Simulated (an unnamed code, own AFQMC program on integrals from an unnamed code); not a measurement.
# SiGeH2 (triplet): AFQMC on the coupled-cluster ladder at scale of all distances = 2.381, cc-pVDZ, part 2 of 2

unnamed code, Gaussian basis, and an in-house AFQMC program on its integrals; all values are calculated; cc-pVDZ, frozen cores.

### Step 9. CCSDT(Q) on UHF

in.yaml reads:

```yaml
crystal:
  periodic: [false, false, false]
  atoms:
    - {symbol: Si, position_ang: [0.000000, -0.332038, 3.979617]}
    - {symbol: Ge, position_ang: [0.000000, 0.134774, -1.575825]}
    - {symbol: H, position_ang: [0.000000, 3.018913, 5.305551]}
    - {symbol: H, position_ang: [0.000000, -3.479791, -2.628420]}
basis:
  gaussian: {orbitals: cc-pVDZ}
magnetization: {spin_polarized: true, initial_magnetization: 2}
correlation: {method: ccsdt_q, electrons: outside_noble_gas}
```

On the command line:

```
$ dft run in.yaml --threads 1 --pin off --events-out ev --progress --plain --max-ram 1382MiB
```

The log of the run, cut to the lines that bear on the results:

```text
Functional definition: HF
  name "HF"
  cite "Fock, Z. Phys. 61, 126 (1930) doi:10.1007/BF01340294"
  parent pbe
[...]
960 factors; integrals over basis functions are off by at most 1.1e-7 eV
[...]
mean field -64358.78767393 eV, -2365.1418230637 hartree, gradient 2.5e-6 eV, S^2 3.982909; 71 other end points of the search recorded, 0 dependent functions left out
determinant -64358.78767393 eV, -2365.1418230637 hartree, with singles and doubles -64362.08781523 eV, -2365.2631010196 hartree
determinant -64358.78738042 eV, -2365.1418122777 hartree, with singles and doubles -64362.08784262 eV, -2365.2631020262 hartree
determinant -64358.77623637 eV, -2365.1414027412 hartree, with singles and doubles -64362.07403805 eV, -2365.2625947177 hartree
determinant -64358.77581967 eV, -2365.1413874278 hartree, with singles and doubles -64362.06805985 eV, -2365.2623750227 hartree
[...]
determinant -64358.28350270 eV, -2365.1232951128 hartree, with singles and doubles -64361.62112792 eV, -2365.2459505773 hartree
determinant -64355.97067648 eV, -2365.0383003168 hartree, with singles and doubles -64361.23380064 eV, -2365.2317165623 hartree
determinant -64355.90790044 eV, -2365.0359933402 hartree, with singles and doubles -64361.19845318 eV, -2365.2304175672 hartree
19 core orbitals not correlated: weight in the atoms' cores, before any rotation towards them, 1.000 or more for the frozen orbitals, at most 0.000 for the correlated occupied ones
reference -64358.78767393 eV, -2365.1418230637 hartree; 6, 4 occupied and 30, 32 virtual orbitals, 960 factors
second order -2.33563025 eV of doubles, -0.00000000 eV of singles
cycle   1  -2.99317315 eV  change   -6.6e-1 eV  update   7.7e-2
[...]
cycle  14  -3.41512726 eV  change    9.0e-8 eV  update   5.8e-7
perturbative correction -0.00873878 eV, -0.0003211443 hartree
Total energy: -64362.21153996 eV, -2365.2676478198 hartree
```

Wall time 3.2 min (1 thread of AMD EPYC 9R45 (Zen 5), shared host); peak memory 0.45 GiB.

From the report: ⟨S²⟩ of the determinant 3.983 (pure triplet: 2.00); correlation -3.4239 eV; T1 0.032; largest double amplitude 0.30. The determinant of CCSDT(Q) (⟨S²⟩ 3.98) is far from a pure spin state, so its energy mixes those of several spin states; high orders of coupled cluster remove much of that, low ones don't.

### Step 10. Phaseless AFQMC, CISD trial on UHF

It reads the integrals that the CCSD(T) run on this determinant wrote.

On the command line:

```
$ afqmc ham --method phaseless --trial cisd --walkers 60 --populations 1 --least-time 40 --time-step 0.005 --steps-per-block 50 --equilibration-blocks 40 --max-blocks 300 --target-error 0.00076 --factor-cut 1e-05 --start spin_pure --seed 4622 --release-times 0.24,0.51,0.99,1.62,2.4 --release-step 0.03 --release-every 4 --taylor-order 6
```

The log of the run:

```text
orbitals 36  electrons 6 4  factors 189 of 604
reference energy -2365.14182153 Eh
CCSD correlation -0.12144378 Eh in 44 cycles, weight of the determinant in the CISD state 0.8852
energy of the start -2365.251242 Eh
 block  time / (1/Eh)  mean weight  energy / Eh
     1     0.250  1.0010  -2365.254042
     2     0.500  1.0012  -2365.256134
     3     0.750  1.0003  -2365.258847
     4     1.000  1.0008  -2365.262167
     5     1.250  0.9992  -2365.262620
     6     1.500  0.9987  -2365.267274
     7     1.750  1.0008  -2365.267122
     8     2.000  0.9995  -2365.266745
     9     2.250  1.0012  -2365.267126
    10     2.500  0.9994  -2365.269084
    11     2.750  0.9998  -2365.267910
    16     4.000  1.0001  -2365.270259
    21     5.250  1.0006  -2365.268815
    26     6.500  1.0021  -2365.266808
    31     7.750  1.0003  -2365.269239
    36     9.000  0.9999  -2365.268511
    41    10.250  0.9997  -2365.271513
    46    11.500  0.9983  -2365.273858
    51    12.750  0.9998  -2365.270507
    56    14.000  1.0001  -2365.271500
    61    15.250  0.9983  -2365.267669
    66    16.500  1.0007  -2365.265848
    71    17.750  0.9981  -2365.271274
    76    19.000  1.0006  -2365.270707
    81    20.250  0.9975  -2365.266329
    86    21.500  0.9986  -2365.265303
    91    22.750  1.0007  -2365.270404
    96    24.000  1.0000  -2365.270068
   101    25.250  1.0002  -2365.265433
   106    26.500  0.9997  -2365.267698
   111    27.750  0.9998  -2365.272704
   116    29.000  0.9995  -2365.266974
   121    30.250  0.9999  -2365.269743
   126    31.500  1.0001  -2365.274116
   131    32.750  1.0006  -2365.268823
   136    34.000  1.0004  -2365.265130
   141    35.250  0.9998  -2365.270077
   146    36.500  0.9993  -2365.267393
   151    37.750  0.9999  -2365.264843
   156    39.000  1.0003  -2365.268864
   161    40.250  0.9871  -2365.267037
   166    41.500  0.9995  -2365.272550
   171    42.750  0.9998  -2365.267535
   176    44.000  0.9994  -2365.276622
   181    45.250  0.9982  -2365.270368
   186    46.500  0.9995  -2365.268022
   191    47.750  1.0014  -2365.264966
   196    49.000  1.0007  -2365.263835
blocks merged  error / Eh  count
     1  0.000213  160
     2  0.000278  80
     4  0.000328  40
     8  0.000363  20
    16  0.000378  10
released: time / (1/Eh)  energy / Eh  error  mean overlap
  0.24  -2365.268439  0.000371  1.0087
  0.51  -2365.268486  0.000330  0.9986
  0.99  -2365.269174  0.000379  0.9829
  1.62  -2365.269131  0.000388  0.9732
  2.40  -2365.270026  0.000779  0.8745
energy -2365.268329 +/- 0.000363 Eh
```

Energy -64362.2301 ± 0.0099 eV. Caveats: constraint bias not in the error; other amplitudes.

### Step 11. Phaseless AFQMC, single-determinant trial on UHF

It reads the integrals that the CCSD(T) run on this determinant wrote.

On the command line:

```
$ afqmc ham --method phaseless --trial hf --walkers 120 --populations 1 --least-time 40 --time-step 0.005 --steps-per-block 20 --equilibration-blocks 160 --max-blocks 600 --target-error 0.00228 --factor-cut 1e-05 --start spin_pure --seed 9590 --taylor-order 6
```

The log of the run:

```text
orbitals 36  electrons 6 4  factors 189 of 604
reference energy -2365.14182153 Eh
CCSD correlation -0.12144378 Eh in 44 cycles, weight of the determinant in the CISD state 0.8852
energy of the start -2365.145811 Eh
 block  time / (1/Eh)  mean weight  energy / Eh
     1     0.100  0.9997  -2365.159376
     2     0.200  1.0002  -2365.171699
     3     0.300  1.0002  -2365.183177
     4     0.400  1.0010  -2365.193535
     5     0.500  1.0014  -2365.200702
     6     0.600  0.9994  -2365.203287
     7     0.700  1.0009  -2365.212922
     8     0.800  1.0012  -2365.216737
     9     0.900  1.0005  -2365.221957
    10     1.000  0.9999  -2365.230677
    15     1.500  1.0010  -2365.251608
    29     2.900  1.0005  -2365.266361
    43     4.300  1.0004  -2365.277278
    57     5.700  1.0008  -2365.273145
    71     7.100  0.9991  -2365.274598
    85     8.500  1.0011  -2365.263616
    99     9.900  0.9996  -2365.266203
   113    11.300  0.9994  -2365.280629
   127    12.700  1.0008  -2365.278854
   141    14.100  1.0015  -2365.290425
   155    15.500  0.9987  -2365.274516
   169    16.900  0.9995  -2365.256141
   183    18.300  0.9998  -2365.272361
   197    19.700  1.0005  -2365.266306
   211    21.100  1.0011  -2365.261339
   225    22.500  1.0018  -2365.263854
   239    23.900  0.9992  -2365.268155
   253    25.300  1.0006  -2365.246282
   267    26.700  0.9972  -2365.285025
   281    28.100  0.9992  -2365.277537
   295    29.500  1.0025  -2365.278258
   309    30.900  0.9984  -2365.268147
   323    32.300  1.0009  -2365.275608
   337    33.700  0.9994  -2365.281350
   351    35.100  1.0005  -2365.257259
   365    36.500  1.0016  -2365.267241
   379    37.900  0.9987  -2365.266438
   393    39.300  1.0012  -2365.264126
   407    40.700  1.0005  -2365.268968
   421    42.100  0.9994  -2365.265718
   435    43.500  1.0016  -2365.263911
   449    44.900  1.0001  -2365.256546
   463    46.300  0.9998  -2365.266953
   477    47.700  0.9982  -2365.278812
   491    49.100  1.0012  -2365.259767
   505    50.500  1.0005  -2365.261406
   519    51.900  0.9996  -2365.251693
   533    53.300  1.0008  -2365.249941
   547    54.700  0.9980  -2365.272765
blocks merged  error / Eh  count
     1  0.000423  400
     2  0.000571  200
     4  0.000769  100
     8  0.001023  50
    16  0.001245  25
    32  0.001340  12
energy -2365.267019 +/- 0.001245 Eh
```

Energy -64362.1944 ± 0.0339 eV. Caveats: constraint bias not in the error; other amplitudes.

### Step 12. AFQMC on the ladder

On the UHF determinant, counted from CCSDT(Q) (a yardstick, not exact):

```
                                                             level  energy (eV)  from CCSDT(Q) (meV)  statistical error (meV)
                                                                HF  -64358.7876              +3423.9                                  
                                                               MP2  -64361.1233              +1088.3                                  
                                                              CCSD  -64362.0923               +119.3                                  
                                                           CCSD(T)  -64362.1432                +68.4                                  
                                                          CCSDT(Q)  -64362.2115                  0.0                                  
               Phaseless AFQMC, CISD trial, step 0.005, 60 walkers  -64362.2301                -18.5                      9.9
Phaseless AFQMC, single-determinant trial, step 0.005, 120 walkers  -64362.1944                +17.1                     33.9
```

The functionals' totals stand on their own zeros and serve differences with other points: PBE -64403.828 eV; r2SCAN -64415.369 eV; PBE0 -64406.088 eV; B3LYP -64418.513 eV; wB97M-V -64412.547 eV; B2PLYP -64401.893 eV.

### Step 13. Outcome

What follows sums up all 2 parts.

| quantity | value |
| --- | --- |
| CCSD(T) on UHF from CCSDT(Q) | +68.4 meV |
| Phaseless AFQMC, CISD trial on UHF from CCSDT(Q) | -18.5 ± 9.9 meV |
| Phaseless AFQMC, single-determinant trial on UHF from CCSDT(Q) | +17.1 ± 33.9 meV |

In words: On UHF the phaseless walk with the CISD trial lies -18.5 meV from CCSDT(Q), within three error bars. Error bars are statistical and leave out the constraint, the time step and what remains of the start.
